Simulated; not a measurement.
# WCH2+ (sextet): one geometry, many settings

What do other methods and options give for WCH2+ (sextet) at this geometry, and how long do they take?

Program: an electronic-structure code, Gaussian basis. Level of theory: the settings change from run to run. These are calculated values, not measurements.

14 further runs of the same task are left out: 4 that didn't finish, 10 set aside as unsound or not needed. Runs told in other sessions of the task aren't counted.

**1. What is computed**

The geometry is a PBE0/def2-TZVP stationary point (not a proven minimum). No spin-orbit coupling is included. Elements past krypton take def2 core potentials.

4 atoms, charge 1, spin multiplicity 6.

Atoms are counted from 1 here; the program's logs count them from 0.

Bond lengths: W1–C2 2.012 Å, C2–H3 1.094 Å, C2–H4 1.094 Å. Angles: W1–C2–H3 123.0°, W1–C2–H4 123.0°, H3–C2–H4 114.0°.

As a file:

```xyz
4
charge 1, multiplicity 6
W     0.0000    0.0000    0.1487
C     0.0000    0.0000   -1.8633
H     0.0000   -0.9176   -2.4588
H     0.0000    0.9176   -2.4588
```

**2. HF (UHF)/def2-SVP**

in.yaml

```yaml
crystal:
  periodic: [false, false, false]
  atoms:
    - {symbol: W, position_ang: [0.000000, 0.000000, 0.148696]}
    - {symbol: C, position_ang: [0.000000, 0.000000, -1.863310]}
    - {symbol: H, position_ang: [0.000000, -0.917554, -2.458762]}
    - {symbol: H, position_ang: [0.000000, 0.917554, -2.458762]}
basis:
  gaussian: {orbitals: def2-SVP, fitting: {mean_field: def2-universal-jkfit}}
total_charge: 1
magnetization: {spin_polarized: true, initial_magnetization: 5}
hamiltonian: {xc: hf}
output: {orbitals: {seedname: orbitals}}
```

The run is started by

```bash
$ dft run in.yaml --threads 1 --pin off --events-out ev --progress --plain --max-ram 2393MiB
```

The program printed:

```text
Functional definition: HF
  name "HF"
  cite "Fock, Z. Phys. 61, 126 (1930) doi:10.1007/BF01340294"
  parent pbe
  exchange = exact_x
  correlation = 0
338 factors; integrals over basis functions are off by at most 2.3e-1 eV
mean field evaluation 1: about -2855.4050 eV, gradient 2.4e1 eV
mean field evaluation 2: about -2857.4107 eV, gradient 1.5e1 eV
mean field evaluation 4: about -2858.6657 eV, gradient 1.0e0 eV
mean field evaluation 8: about -2858.7081 eV, gradient 2.1e-4 eV
mean field evaluation 16: about -2849.9844 eV, gradient 1.6e1 eV
mean field evaluation 32: about -2855.8178 eV, gradient 1.5e1 eV
mean field evaluation 64: about -2854.0596 eV, gradient 1.1e1 eV
mean field -2858.70812079 eV, -105.0555857373 hartree, gradient 2.0e-5 eV, S^2 8.763777; 1 other end points of the search recorded, 0 dependent functions left out
reference -2858.70812079 eV, -105.0555857373 hartree; 13, 8 occupied and 43, 48 virtual orbitals, 338 factors
Total energy: -2858.70812079 eV, -105.0555857373 hartree
```

Run time: 1.5 s. Hardware: 1 thread of Intel Xeon at 2.60GHz, shared host.

From the report: ⟨S²⟩ of the determinant 8.764 (pure sextet: 8.75).

**3. BCCD on UHF/def2-SVP**

Edit in.yaml of step 2 so:

```diff
@@ -8,6 +8,6 @@
 basis:
-  gaussian: {orbitals: def2-SVP, fitting: {mean_field: def2-universal-jkfit}}
+  gaussian: {orbitals: def2-SVP}
 total_charge: 1
 magnetization: {spin_polarized: true, initial_magnetization: 5}
-hamiltonian: {xc: hf}
-output: {orbitals: {seedname: orbitals}}
+correlation: {method: bccd, electrons: outside_noble_gas}
+output: {forces: true}
```

Launched as before.

The program printed, shortened:

```text
Functional definition: HF
  name "HF"
  cite "Fock, Z. Phys. 61, 126 (1930) doi:10.1007/BF01340294"
  parent pbe
[...]
571 factors; integrals over basis functions are off by at most 9.8e-4 eV
[...]
mean field -2858.70862134 eV, -105.0556041321 hartree, gradient 1.6e-6 eV, S^2 8.763775; 13 other end points of the search recorded, 0 dependent functions left out
determinant -2858.70862134 eV, -105.0556041321 hartree, with singles and doubles -2864.42854930 eV, -105.2658076074 hartree
determinant -2857.63904703 eV, -105.0162980011 hartree, with singles and doubles -2863.07067091 eV, -105.2159064969 hartree
determinant -2857.33563338 eV, -105.0051477552 hartree, with singles and doubles -2862.76110662 eV, -105.2045302193 hartree
determinant -2857.33500367 eV, -105.0051246138 hartree, with singles and doubles -2862.76113790 eV, -105.2045313688 hartree
[...]
5 core orbitals not correlated: weight in the atoms' cores, before any rotation towards them, 0.998 or more for the frozen orbitals, at most 0.001 for the correlated occupied ones
reference -2858.70862134 eV, -105.0556041321 hartree; 8, 3 occupied and 43, 48 virtual orbitals, 571 factors
second order -5.05732751 eV of doubles, -0.00000000 eV of singles
cycle   1  -5.70109734 eV  change    1.9e-2 eV  update   1.1e-2
[...]
cycle  13  -5.70308643 eV  change    4.5e-8 eV  update   4.5e-7
[...]
Total energy: -2864.41170777 eV, -105.2651886927 hartree
Atom 0 at     0.000000     0.000000     0.148696 Å, force    -0.000000     0.000000     0.511208 eV/Å
Atom 1 at     0.000000     0.000000    -1.863310 Å, force    -0.000000    -0.000000    -0.104551 eV/Å
Atom 2 at     0.000000    -0.917554    -2.458762 Å, force     0.000000    -0.244610    -0.203328 eV/Å
Atom 3 at     0.000000     0.917554    -2.458762 Å, force     0.000000     0.244610    -0.203328 eV/Å
Dipole moment:    -0.000000     0.000000    -0.058774 e Å
```

It took 19 s on 1 thread of Intel Xeon at 2.60GHz, shared host; peak memory 0.3 GiB.

From the report: ⟨S²⟩ of the determinant 8.764 (pure sextet: 8.75); correlation -5.7031 eV; largest double amplitude 0.04.

**4. CCSD on ROHF/def2-SVP**

Edit in.yaml of step 3 so:

```diff
@@ -10,4 +10,4 @@
 total_charge: 1
-magnetization: {spin_polarized: true, initial_magnetization: 5}
-correlation: {method: bccd, electrons: outside_noble_gas}
-output: {forces: true}
+magnetization: {spin_polarized: false, initial_magnetization: 5}
+correlation: {method: ccsd, electrons: outside_noble_gas}
+scf: {lower_state_search: full}
```

Same command.

The program printed, shortened:

```text
Functional definition: HF
  name "HF"
  cite "Fock, Z. Phys. 61, 126 (1930) doi:10.1007/BF01340294"
  parent pbe
[...]
571 factors; integrals over basis functions are off by at most 9.8e-4 eV
[...]
mean field -2858.53965910 eV, -105.0493948841 hartree, gradient 2.2e-6 eV, S^2 8.750000; 27 other end points of the search recorded, 0 dependent functions left out
[...]
determinant -2858.53965910 eV, -105.0493948841 hartree, with singles and doubles -2864.33628478 eV, -105.2624169489 hartree
determinant -2857.41628036 eV, -105.0081114768 hartree, with singles and doubles -2862.97305969 eV, -105.2123193507 hartree
determinant -2857.11501036 eV, -104.9970400086 hartree, with singles and doubles -2862.66010001 eV, -105.2008182948 hartree
determinant -2857.11447160 eV, -104.9970202096 hartree, with singles and doubles -2862.66007011 eV, -105.2008171957 hartree
[...]
determinant -2855.47915442 eV, -104.9369234117 hartree, with singles and doubles -2860.93507758 eV, -105.1374248896 hartree
determinant -2855.44247621 eV, -104.9355755123 hartree, with singles and doubles -2860.88470329 eV, -105.1355736685 hartree
determinant -2855.18835255 eV, -104.9262366402 hartree, with singles and doubles -2861.58942769 eV, -105.1614718128 hartree
determinant -2855.15685418 eV, -104.9250790964 hartree, with singles and doubles -2860.67078651 eV, -105.1277123721 hartree
5 core orbitals not correlated: weight in the atoms' cores, before any rotation towards them, 0.998 or more for the frozen orbitals, at most 0.001 for the correlated occupied ones
reference -2858.53965910 eV, -105.0493948841 hartree; 8, 3 occupied and 43, 48 virtual orbitals, 571 factors
second order -5.10826670 eV of doubles, -0.03544154 eV of singles
cycle   1  -5.79731783 eV  change   -6.9e-4 eV  update   1.1e-3
[...]
cycle   8  -5.79774246 eV  change    6.5e-6 eV  update   2.5e-6
Total energy: -2864.33740155 eV, -105.2624579895 hartree
```

Wall time 20 s (1 thread of Intel Xeon at 2.60GHz, shared host).

From the report: correlation -5.7977 eV; T1 0.024; largest double amplitude 0.04.

**5. The runs in one table**

| level | correlated | functions | energy (eV) | time |
| --- | --- | --- | --- | --- |
| HF (UHF)/def2-SVP |  | 56 | -2858.7081 | 1.5 s |
| BCCD on UHF/def2-SVP | outside noble gas | 56 | -2864.4117 | 19 s |
| CCSD on ROHF/def2-SVP | outside noble gas | 56 | -2864.3374 | 20 s |

**6. What came out**

| quantity | value |
| --- | --- |
| runs | 3 |
| quickest | HF (UHF)/def2-SVP, 1.5 s |
| slowest | CCSD on ROHF/def2-SVP, 20 s |

Total energies in different bases, with other cores or another treatment of relativity can't be set against each other. CCSD on ROHF/def2-SVP took 14 times as long as HF (UHF)/def2-SVP; the jobs differ in more than the method.
